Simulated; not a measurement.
# CdTe: stress in a strained cell

Aim: deform CdTe (equal xy, yz and zx engineering shear strains of +2 %) and compute stress, forces and field gradients with LAPW, PAW and all-electron datasets made for the crystal.

Computed with an electronic-structure code (DFT PBE, scalar-relativistic, unless a step's input says otherwise).

**1. The system as given**

The structure is hexagonal, space group P6_3mc (No. 186). Conventional cell: a = 4.633 Å, b = 4.633 Å, c = 7.602 Å, α = 90.00°, β = 90.00°, γ = 120.00°. Cd (site symmetry 3m) has 4 Te at 2.84 to 2.85 Å as nearest neighbours. Around Te (site symmetry 3m) lie 4 Cd at 2.84 to 2.85 Å.

Structure file:

```
CELL_PARAMETERS angstrom
4.63327 0.00000 0.00000
-2.31663 4.01253 0.00000
0.00000 0.00000 7.60243
ATOMIC_POSITIONS crystal
Cd 0.33333 0.66667 0.00036
Cd 0.66667 0.33333 0.50036
Te 0.33333 0.66667 0.37464
Te 0.66667 0.33333 0.87464
```

Atoms are numbered in the order of the input: Cd1, Cd2, Te3, Te4.

**2. The deformed structure**

Space group P6_3mc before, P1 after.

**3. Full-potential LAPW**

input.yaml

```yaml
crystal:
  lattice:
    - [4.6332671542, 0.0463326715, 0.0463326715]
    - [-2.2765083065, 3.9893607223, 0.0169589348]
    - [0.0760243218, 0.0760243218, 7.60243218]
  atoms:
    - { symbol: Cd, position: [0.3333333333, 0.6666666667, 0.00036456] }
    - { symbol: Cd, position: [0.6666666667, 0.3333333333, 0.50036456] }
    - { symbol: Te, position: [0.3333333333, 0.6666666667, 0.37463544] }
    - { symbol: Te, position: [0.6666666667, 0.3333333333, 0.87463544] }
kpoints:
  mp_grid: { grid: [8, 8, 4] }
  band_path:
    path:
      - [0.0, 0.0, 0.0]
      - [0.0, -0.5, 0.0]
      - [0.0, 0.0, 0.5]
      - [0.0, 0.0, 0.0]
      - [-0.5, 0.0, 0.0]
      - [-0.5, 0.5, -0.5]
      - [0.0, 0.0, 0.0]
      - [-0.5, 0.0, -0.5]
      - [-0.5, 0.5, 0.0]
    npoints: 5
scf:
  occupations: { method: fermi_dirac, width: 0.01 }
hamiltonian:
  xc: pbe
  pseudopotentials: { kind: all_electron, lapw: { basis_error: 0.0005 } }
output:
  forces: true
  stress: true
  eigenvalues: true
```

The run is started by

```bash
dft run input.yaml --threads 1 --pin off --max-ram 4096MiB --backend cpu --events-out ev --progress --plain --runs-dir out
```

Output:

```text
LAPW: plane waves up to 8.434 Å⁻¹, error target 5.0e-4 eV per atom; small_component_spin mean_spin; Cd in spheres of 1.416 Å, 20 of its electrons in bands, Dirac shells []; Te in spheres of 1.396 Å, 24 of its electrons in bands, Dirac shells []
Engine: dft
Pseudopotentials: kind: all_electron
Pseudopotential: Cd, LAPW, valence charge 20, Koelling and Harmon's equation, gaussian nucleus
Pseudopotential: Te, LAPW, valence charge 24, Koelling and Harmon's equation, gaussian nucleus
Functional definition: PBE
  parameter kappa = 0.804
  parameter beta = 0.06672455060314922
  exchange = pbe_x(kappa = kappa, mu = beta*pi^2/3)
  correlation = pbe_c(beta = beta)
Crystal: 4 atoms, lattice volume = 141.296 Å³
Basis set: ecut = 270.99457313708365 eV, 1427 PW (Γ), exchange–correlation at level 2
Bands: 53, of which v1, the nominal top of the filled ones, is band 44 counted from 1 (43 counted from 0)
Symmetry: 1 space group operations
Space group: P1 (ITA 1), of the structure as read, at distance tolerance 5.2e-5 Å
k-points: 132 of 256 (time reversal used)
Non-local potential: Cd, projectors of the file, none
Non-local potential: Te, projectors of the file, none
Initial density: superposition of atomic densities (chi_scale 0.1, normalization cell, long waves kept (reshape's long-wave potential 0.00 eV rms))
Initial wavefunctions: plane waves of lowest kinetic energy (no species holds an atomic orbital)
Functional: x = pbe(κ = 0.804, μ = 0.2195149727645171), c = pbe(β = 0.06672455060314922)
iter 1 solved again at ethr=1.38e-3 eV; its pass at ethr=1.00e-1 eV (dr2=1.21e0 eV) is discarded
SCF iter   1: F=—  HF=-674241.906040 eV  |F-HF|=—  |Δ(HF+E_count)|=         —  Δρ=2.00e-2  dr2=1.22e0  ethr=1.38e-3  ⟨swp⟩=2.0  Hψ=44977  notcnv=0
preconditioner: auto → Resta (q_TF=auto, 2.521 Å⁻¹)  ε∞=3.8  [insulator: Δε(μ)=1.009 eV  Ē_g=11.143 eV  σ=0.010 eV  W_gap=1.00  n_scr=36 (ndim 8)  ℏωp=18.7 eV  f_vac=0.222  D(μ)=0.00/eV (n_scr^D=0)  ε∞_Penn≈3.8]
SCF iter   2: F=—  HF=-674241.486611 eV  |F-HF|=—  |Δ(HF+E_count)|=   4.19e-1  Δρ=9.70e-3  dr2=2.52e-1  ethr=1.38e-3  ⟨swp⟩=2.0  Hψ=21474  notcnv=0
SCF iter   3: F=—  HF=-674241.445017 eV  |F-HF|=—  |Δ(HF+E_count)|=   4.16e-2  Δρ=5.18e-3  dr2=7.30e-2  ethr=2.86e-4  ⟨swp⟩=2.0  Hψ=21459  notcnv=0  defer=1
iter 4 solved again at ethr=5.25e-6 eV; its pass at ethr=8.30e-5 eV (dr2=4.62e-3 eV) is discarded
SCF iter   4: F=—  HF=-674241.432751 eV  |F-HF|=—  |Δ(HF+E_count)|=         —  Δρ=1.49e-3  dr2=4.62e-3  ethr=5.25e-6  ⟨swp⟩=2.0  Hψ=36099  notcnv=0
the basis was enlarged: its passes take 172.2 KiB over the memory plan, 1 of 1 planned eigensolver slots
SCF iter   5: F=—  HF=-674241.434891 eV  |F-HF|=—  |Δ(HF+E_count)|=   2.14e-3  Δρ=3.09e-4  dr2=2.21e-4  ethr=5.25e-6  ⟨swp⟩=2.9  Hψ=21727  notcnv=0
SCF iter   6: F=—  HF=-674241.435223 eV  |F-HF|=—  |Δ(HF+E_count)|=   3.32e-4  Δρ=1.45e-4  dr2=6.75e-5  ethr=2.52e-7  ⟨swp⟩=3.0  Hψ=22038  notcnv=0
SCF iter   7: F=—  HF=-674241.435350 eV  |F-HF|=—  |Δ(HF+E_count)|=   1.27e-4  Δρ=5.86e-5  dr2=1.08e-5  ethr=7.67e-8  ⟨swp⟩=3.0  Hψ=21917  notcnv=0
SCF iter   8: F=—  HF=-674241.435388 eV  |F-HF|=—  |Δ(HF+E_count)|=   3.79e-5  Δρ=1.58e-5  dr2=8.37e-7  ethr=1.22e-8  ⟨swp⟩=3.0  Hψ=22009  notcnv=0
SCF iter   9: F=-674241.435390 eV  HF=-674241.435390 eV  |F-HF|=6.64e-9  |Δ(HF+E_count)|=   1.63e-6  Δρ=4.84e-6  dr2=6.18e-8  ethr=9.51e-10  ⟨swp⟩=3.0  Hψ=21565  notcnv=0
SCF 1 converged in 9 iterations: F = -674241.435390 eV  dr2 = 6.18e-8
NSCF: frozen V_eff on 41 k-points
SCF converged after 9 iterations
Free energy (F): -674241.435390 eV
Harris-Foulkes:  -674241.435390 eV  (|F-HF|=6.64e-9)
Internal energy: -674241.435390 eV  (E = F + TS)
E sigma→0 (E₀):  -674241.435390 eV
Fermi energy:    8.635204 eV
--- Per-component energies (eV) ---
  E_band       = -3320.937563
  E_kinetic    = 709465.990734
  E_xc         = -18002.114422
  E_electrostatic = -1365705.311702  (all electrons and nuclei)
  E_smearing   = -0.000000  (= −TS)
  E_closure    = 0.000000  (closes the sum)
  E_atoms      = -674231.864788  (free atoms, spherical and without spin; not in F)
  Σ components = -674241.435390   (vs F -674241.435390, Δ=0.00e0)
  Basis errors (estimates in eV, not in F): energy 2.2e-4 per atom: plane waves 2.0e-4 (1.2e-4 summed), levels above the bands 0.0e0, relativity 2.1e-8, radial functions 2.0e-5, core shells 2.9e-7; eigenvalues (radial functions only) 3.4e-7; not estimated: angular momenta, meshes, grids; target (lapw.basis_error) 5.0e-4; muffin-tin radii Cd 1.416 Å, Te 1.396 Å
--- Forces (eV/Å), atoms counted from 1 ---
  atom   1  Cd    -0.14431685    -0.05837613     0.00647942
  atom   2  Cd     0.02097760    -0.06423696     0.00057529
  atom   3  Te    -0.04351347     0.06429719     0.00110250
  atom   4  Te     0.16683623     0.05829913    -0.00817269
  max |Σ_I F_I| component: 1.68e-5 eV/Å
--- Stress (GPa, compression-positive) ---
        1.022740      -0.525155      -0.326105
       -0.525155       1.013231      -0.325333
       -0.326105      -0.325333       1.000633
  P = ⅓ Tr σ = 1.0122 GPa (10.122 kbar)
--- Band table (eV; the first three rows and the last of 132) ---
  k-point 0: bands = ["-150.3049", "-150.3034", "-100.3451", "-100.3448", "-100.3422", "-100.3413", "-100.3400", "-100.3387", "-93.7854", "-93.7838", "-54.8478", "-54.8467", "-54.8466", "-54.8459", "-54.8444", "-54.8414", "-27.6791", "-27.6781", "-27.6779", "-27.6769", "-27.6749", "-27.6726", "-27.6716", "-27.6713", "-27.6688", "-27.6654", "-2.7140", "-2.3491", "0.0967", "0.0972", "0.1075", "0.1442", "0.1501", "0.3131", "0.3148", "0.3430", "0.3431", "0.6524", "4.0424", "7.5060", "7.5595", "8.1790", "8.2670", "8.3031", "8.9670", "9.9016", "12.7819", "12.9185", "13.0583", "13.9030", "14.0741", "15.5718", "15.7828"]
  k-point 1: bands = ["-150.3049", "-150.3034", "-100.3451", "-100.3448", "-100.3422", "-100.3413", "-100.3400", "-100.3387", "-93.7854", "-93.7838", "-54.8478", "-54.8467", "-54.8466", "-54.8459", "-54.8444", "-54.8414", "-27.6791", "-27.6781", "-27.6779", "-27.6769", "-27.6749", "-27.6726", "-27.6716", "-27.6713", "-27.6688", "-27.6654", "-2.6589", "-2.3998", "0.1020", "0.1114", "0.1318", "0.1398", "0.1461", "0.3184", "0.3197", "0.3397", "0.3398", "0.5085", "4.5022", "7.0209", "7.6027", "7.6569", "8.1230", "8.1818", "9.9258", "10.0188", "12.8049", "12.9279", "13.0325", "13.6556", "13.8229", "14.9128", "15.8248"]
  k-point 2: bands = ["-150.3049", "-150.3034", "-100.3451", "-100.3448", "-100.3422", "-100.3413", "-100.3400", "-100.3387", "-93.7854", "-93.7838", "-54.8478", "-54.8467", "-54.8466", "-54.8459", "-54.8444", "-54.8414", "-27.6791", "-27.6781", "-27.6779", "-27.6769", "-27.6749", "-27.6726", "-27.6716", "-27.6713", "-27.6688", "-27.6654", "-2.5292", "-2.5253", "0.1107", "0.1182", "0.1285", "0.1309", "0.2742", "0.2768", "0.3293", "0.3297", "0.3323", "0.3323", "5.6158", "5.6180", "7.8209", "7.8560", "7.9010", "7.9365", "10.2507", "10.2562", "13.1699", "13.2129", "13.3426", "13.3994", "13.4948", "13.5061", "16.3696"]
  k-point 131: bands = ["-150.3049", "-150.3034", "-100.3451", "-100.3448", "-100.3422", "-100.3413", "-100.3400", "-100.3387", "-93.7854", "-93.7838", "-54.8479", "-54.8467", "-54.8467", "-54.8459", "-54.8444", "-54.8414", "-27.6789", "-27.6783", "-27.6779", "-27.6769", "-27.6747", "-27.6726", "-27.6714", "-27.6709", "-27.6688", "-27.6654", "-2.2848", "-2.2799", "0.1745", "0.1766", "0.2016", "0.2048", "0.2940", "0.2947", "0.3416", "0.3444", "0.7121", "0.7199", "4.1081", "4.1303", "6.9089", "6.9182", "6.9315", "6.9730", "10.4714", "10.4943", "12.0974", "12.1416", "14.8292", "14.8496", "15.4168", "15.4421", "17.4802"]
```

Run time: 10 min. Hardware: 1 thread of Intel Xeon Platinum 8259CL at 2.50GHz (Skylake/Cascade Lake), shared host; peak memory 1.6 GiB.

Result: pressure 1.01 GPa; gap 0.66 eV, direct at Γ; largest force 0.177 eV/Å.

**4. PAW on the default files**

input.yaml

```yaml
crystal:
  lattice:
    - [4.6332671542, 0.0463326715, 0.0463326715]
    - [-2.2765083065, 3.9893607223, 0.0169589348]
    - [0.0760243218, 0.0760243218, 7.60243218]
  atoms:
    - { symbol: Cd, position: [0.3333333333, 0.6666666667, 0.00036456] }
    - { symbol: Cd, position: [0.6666666667, 0.3333333333, 0.50036456] }
    - { symbol: Te, position: [0.3333333333, 0.6666666667, 0.37463544] }
    - { symbol: Te, position: [0.6666666667, 0.3333333333, 0.87463544] }
kpoints:
  mp_grid: { grid: [8, 8, 4] }
scf:
  occupations: { method: fermi_dirac, width: 0.01 }
hamiltonian:
  xc: pbe
  pseudopotentials: { kind: paw }
output:
  forces: true
  stress: true
  eigenvalues: true
  efg: { contact_densities: true }
  write_density: true
  write_potential: true
  elf: true
  volumetric_format: npy
```

The run is started by

```bash
dft run input.yaml --threads 1 --pin off --max-ram 4096MiB --backend cpu --events-out ev --progress --plain --runs-dir out
```

Output, cut to the lines that bear on the results:

```text
Cd, Te: output.efg is read without spin–orbit coupling, which moves field gradients at and beside such atoms by some per cent and up to a factor of two; PAW files take it under magnetization.noncollinear and magnetization.spin_orbit
[...]
Pseudopotentials: kind: paw
Pseudopotential: Cd, paw, valence charge 20, recommended cutoff 420 eV (normal)
Pseudopotential: Te, paw, valence charge 16, recommended cutoff 420 eV (normal)
[... 1 set-up line as earlier in the session ...]
[...]
Crystal: 4 atoms, lattice volume = 141.296 Å³
Basis set: ecut = 420 eV, 2779 PW (Γ), exchange–correlation on 64×64×108 points (8 copies of the dense FFT grid, shifted against one another)
Bands: 44, of which v1, the nominal top of the filled ones, is band 36 counted from 1 (35 counted from 0)
[... 2 set-up lines as earlier in the session ...]
[...]
--- Stress (GPa, compression-positive) ---
        1.011233      -0.525294      -0.326336
       -0.525294       1.001764      -0.325550
       -0.326336      -0.325550       0.989109
  P = ⅓ Tr σ = 1.0007 GPa (10.007 kbar)
--- PAW observables at the nuclei: V_zz in 10²¹ V/m², potentials from the cell's mean, atoms counted from 1 ---
  atom   1  Cd V_zz =    +1.414344   η = 0.9045   by run symmetry: allowed
            electrostatic potential = -7703.870544 V   contact ρ = 1035920.193042 e/Å³
  atom   2  Cd V_zz =    -0.976833   η = 0.3139   by run symmetry: allowed
            electrostatic potential = -7703.871866 V   contact ρ = 1035920.103874 e/Å³
  atom   3  Te V_zz =    +2.225581   η = 0.3023   by run symmetry: allowed
            electrostatic potential = -8645.961288 V   contact ρ = 1468716.807890 e/Å³
  atom   4  Te V_zz =    +1.398375   η = 0.4229   by run symmetry: allowed
            electrostatic potential = -8645.960301 V   contact ρ = 1468716.804681 e/Å³
--- Band table (eV; the first three rows and the last of 132) ---
[...]
```

Wall time 1.9 min (1 thread of Intel Xeon Platinum 8259CL at 2.50GHz (Skylake/Cascade Lake), shared host); peak memory 0.83 GiB.

In short: pressure 1.00 GPa; gap on the k mesh 0.66 eV; largest force 0.177 eV/Å; Vzz Cd1 1.41 (η = 0.90), Cd2 -0.98 (η = 0.31), Te3 2.23 (η = 0.30), Te4 1.40 (η = 0.42) (10²¹ V/m²).

Density in a lattice plane of the grid's cell (edges 4.63 and 7.60 Å, at 0.333 of the third edge), which holds Cd and Te.

Ten even steps from '0' (0.01 e/Å³) to '9' (22.57 e/Å³):
```
00000000011000
00000000365100
00000000255100
00000000011000
00000000000000
00000000000000
00000000000000
00000000010000
00000000255100
00000000498300
00000000255100
00000000010000
00000000000000
00000000000000
00000000000000
00000000000000
00000000000000
00000000000000
00000000000000
00000000000000
```
Columns run along the first of these edges and rows up along the second, over one cell in 14 and 20 even steps from the bottom left corner. Atoms in the plane (fractional): Cd at (0.67, 0.50), Te at (0.67, 0.87).

ELF in the same plane.

Ten even steps from '0' (0.01) to '9' (0.86):
```
42112576422567
62113675100257
62113765100257
52003675422467
31001477666676
10000245666654
00000112222221
11111112344321
22332223677531
35654224799632
46776323577522
57777522344322
67777531222123
56666531111113
34554310000001
12332100000000
01111000000000
11111112344321
11111246777763
21112477656676
```
Columns run along the first of these edges and rows up along the second, over one cell in 14 and 20 even steps from the bottom left corner. Atoms in the plane (fractional): Cd at (0.67, 0.50), Te at (0.67, 0.87).

Both are smooth fields of the valence electrons: close to the nuclei they are not physical.

The highest ELF values outside the cores: 0.69 beside Te, off the lines to its neighbours, 1.3 Å from Te; 0.69 on the Te–Cd line, 1.3 Å from Te.

(Part 1 of 2 ends here.)
